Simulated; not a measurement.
**Pa²⁺ in [Rn] 5f2 6d1: an all-electron calculation**

What are the levels of the protactinium ion Pa2+, how large are its shells, and how does its energy divide?

Method: scalar-relativistic Kohn-Sham, MS2 meta-GGA, spin-unpolarised, spherical densities, finite nucleus. Code: a radial shooting solver on a logarithmic mesh, Libxc functionals.

**1. What is computed**

```
element            : protactinium (Z = 91)
charge             : +2
electrons          : 89
configuration      : [Rn] 5f2 6d1
nuclear rms radius : 5.6995 fm
```

Outer shells as boxes (Hund's rule):

Pa²⁺
```
[Rn] core
5f [↑ ][↑ ][  ][  ][  ][  ][  ]
6d [↑ ][  ][  ][  ][  ]
```

In the logs a row gives level, spin channel, occupation and eigenvalue; Etot, Ekin, Encl (electron-nucleus), Eh (Hartree) and Exc are energies, all in hartree; err is the last residual, it the number of iterations.

**2. The run**

The run's settings:

```text
Z 91
configuration [Rn] 5f2 6d1 7s0 7p0
relativity scalar-relativistic
functional ms2,regtpss
spin unpolarised
nucleus finite rms 5.6995 fm
c 137.035999084
```

Command:

```console
$ python run_ks.py task.json out
```

All runs below come from this command, one after another.

The log of the run:

```text
1s      1   2.0000       -4151.55956825
2s      1   2.0000        -773.89200071
2p      1   6.0000        -645.50725082
3s      1   2.0000        -195.19968052
3p      1   6.0000        -159.37439643
3d      1  10.0000        -127.70261611
4s      1   2.0000         -49.85963162
4p      1   6.0000         -38.12738654
4d      1  10.0000         -26.09715278
4f      1  14.0000         -13.31447196
5s      1   2.0000         -11.31852819
5p      1   6.0000          -7.74325379
5d      1  10.0000          -3.90614663
5f      1   2.0000          -0.54927214
6s      1   2.0000          -2.14766373
6p      1   6.0000          -1.29762336
6d      1   1.0000          -0.51120373
7s      1   0.0000          -0.52776534
7p      1   0.0000          -0.35842710
Etot -27189.396449325992
Ekin 31797.276441672846
Encl -68628.01336003824
Eh 10101.808866991763
Exc -460.4683979523625
err 8.834580677825253e-06
it 12
```

Residual by iteration: 1.7e+01, 8.5e+00, 1.1e+00, 3.9e-01, 1.5e-01, 4.3e-02, 2.9e-03, 1.1e-03, 1.2e-04, 5.7e-05, 8.8e-06, 8.8e-06.

**3. Radial structure**

From the orbitals of this run (lengths in bohr):

| level | occupation | energy (eV) | <r> | outermost maximum (interpolated) | 90 % within | nodes |
| --- | --- | --- | --- | --- | --- | --- |
| 1s | 2 | -112970 | 0.01387 | 0.00828 | 0.0257 | 0 |
| 2s | 2 | -21059 | 0.05824 | 0.0491 | 0.0909 | 1 |
| 2p | 6 | -17565.1 | 0.05412 | 0.0418 | 0.0885 | 0 |
| 3s | 2 | -5311.7 | 0.1502 | 0.139 | 0.221 | 2 |
| 3p | 6 | -4336.8 | 0.1542 | 0.141 | 0.231 | 1 |
| 3d | 10 | -3475.0 | 0.1403 | 0.116 | 0.217 | 0 |
| 4s | 2 | -1356.7 | 0.3258 | 0.310 | 0.465 | 3 |
| 4p | 6 | -1037.5 | 0.3503 | 0.330 | 0.506 | 2 |
| 4d | 10 | -710.14 | 0.3641 | 0.334 | 0.539 | 1 |
| 4f | 14 | -362.31 | 0.3623 | 0.291 | 0.562 | 0 |
| 5s | 2 | -307.99 | 0.6832 | 0.647 | 0.963 | 4 |
| 5p | 6 | -210.70 | 0.7681 | 0.718 | 1.09 | 3 |
| 5d | 10 | -106.29 | 0.9064 | 0.814 | 1.32 | 2 |
| 6s | 2 | -58.441 | 1.515 | 1.39 | 2.15 | 5 |
| 6p | 6 | -35.310 | 1.849 | 1.65 | 2.66 | 4 |
| 5f | 2 | -14.946 | 1.541 | 1.11 | 2.52 | 1 |
| 7s | 0 | -14.361 | 3.599 | 3.27 | 5.11 | 6 |
| 6d | 1 | -13.911 | 2.787 | 2.34 | 4.16 | 3 |
| 7p | 0 | -9.753 | 4.574 | 4.18 | 6.49 | 5 |

Radial density 4πr²ρ:

| r (bohr) | 4πr²ρ (e/bohr) |
| --- | --- |
| 0.000552 | 9.235 |
| 0.000899 | 18.09 |
| 0.00145 | 33.57 |
| 0.00237 | 58.85 |
| 0.00383 | 92.09 |
| 0.00623 | 123.0 |
| 0.0101 | 129.7 |
| 0.0164 | 115.6 |
| 0.0265 | 137.8 |
| 0.0432 | 178.3 |
| 0.0698 | 142.9 |
| 0.114 | 169.9 |
| 0.184 | 113.3 |
| 0.299 | 122.5 |
| 0.484 | 54.02 |
| 0.788 | 33.03 |
| 1.27 | 12.53 |
| 2.08 | 5.238 |
| 3.35 | 0.6597 |
| 5.46 | 0.02917 |

Electron localisation function: r (bohr), ELF and a bar.

```
 0.000552  1.00 ##############################
 0.000899  1.00 ##############################
  0.00145  1.00 ##############################
  0.00237  1.00 ##############################
  0.00383  1.00 ##############################
  0.00623  0.98 #############################
   0.0101  0.86 ##########################
   0.0164  0.40 ############
   0.0265  0.48 ##############
   0.0432  0.74 ######################
   0.0698  0.37 ###########
    0.114  0.67 ####################
    0.184  0.36 ###########
    0.299  0.69 #####################
    0.484  0.35 ###########
    0.788  0.66 ####################
     1.27  0.36 ###########
     2.08  0.61 ##################
     3.35  0.07 ##
     5.46  0.00
```

Radial Coulomb (F) and exchange (G) integrals, eV:

| integral | shells | value |
| --- | --- | --- |
| F0 | 6d, 6d | 8.814 |
| F2 | 6d, 6d | 4.704 |
| F4 | 6d, 6d | 3.141 |
| F0 | 6d, 5f | 10.589 |
| F2 | 6d, 5f | 3.907 |
| F4 | 6d, 5f | 2.201 |
| G1 | 6d, 5f | 2.789 |
| G3 | 6d, 5f | 1.993 |
| G5 | 6d, 5f | 1.475 |
| F0 | 6d, 6p | 10.272 |

X-ray form factor f at sin θ/λ (1/Å): 0.05: 87.88, 0.15: 80.75, 0.25: 71.83, 0.4: 60.71, 0.6: 49.70, 1: 34.87, 1.5: 23.83.

**4. What came out**

```
                        quantity                value
                    total energy  -27189.3964 hartree
exchange-correlation share of it               1.69 %
                            −T/E               1.1695
          highest occupied level       6d, -13.911 eV
    most extended occupied level  6d, <r> = 2.79 bohr
 radius at density 0.001 e/bohr³            4.09 bohr
    maxima of the radial density                    4
         ionisation energy, NIST  18.6 (semi-emp.) eV
```

The radial density shows 4 maxima for 6 occupied principal shells; where shells overlap, one shows as a shoulder or not at all. −T/E is 1.169: with relativity the kinetic term as defined here no longer equals −E. Minus the highest eigenvalue, 13.911 eV, is 75 % of the tabulated ionisation energy (18.6 eV); the potential of a semilocal functional falls off too fast, so its top eigenvalue is too shallow. Spin polarisation and multiplet splitting are left out. Spin-orbit splitting is averaged out at the scalar-relativistic level.

The run behind this took 0.18 s (wall time) on one thread (processor not recorded).
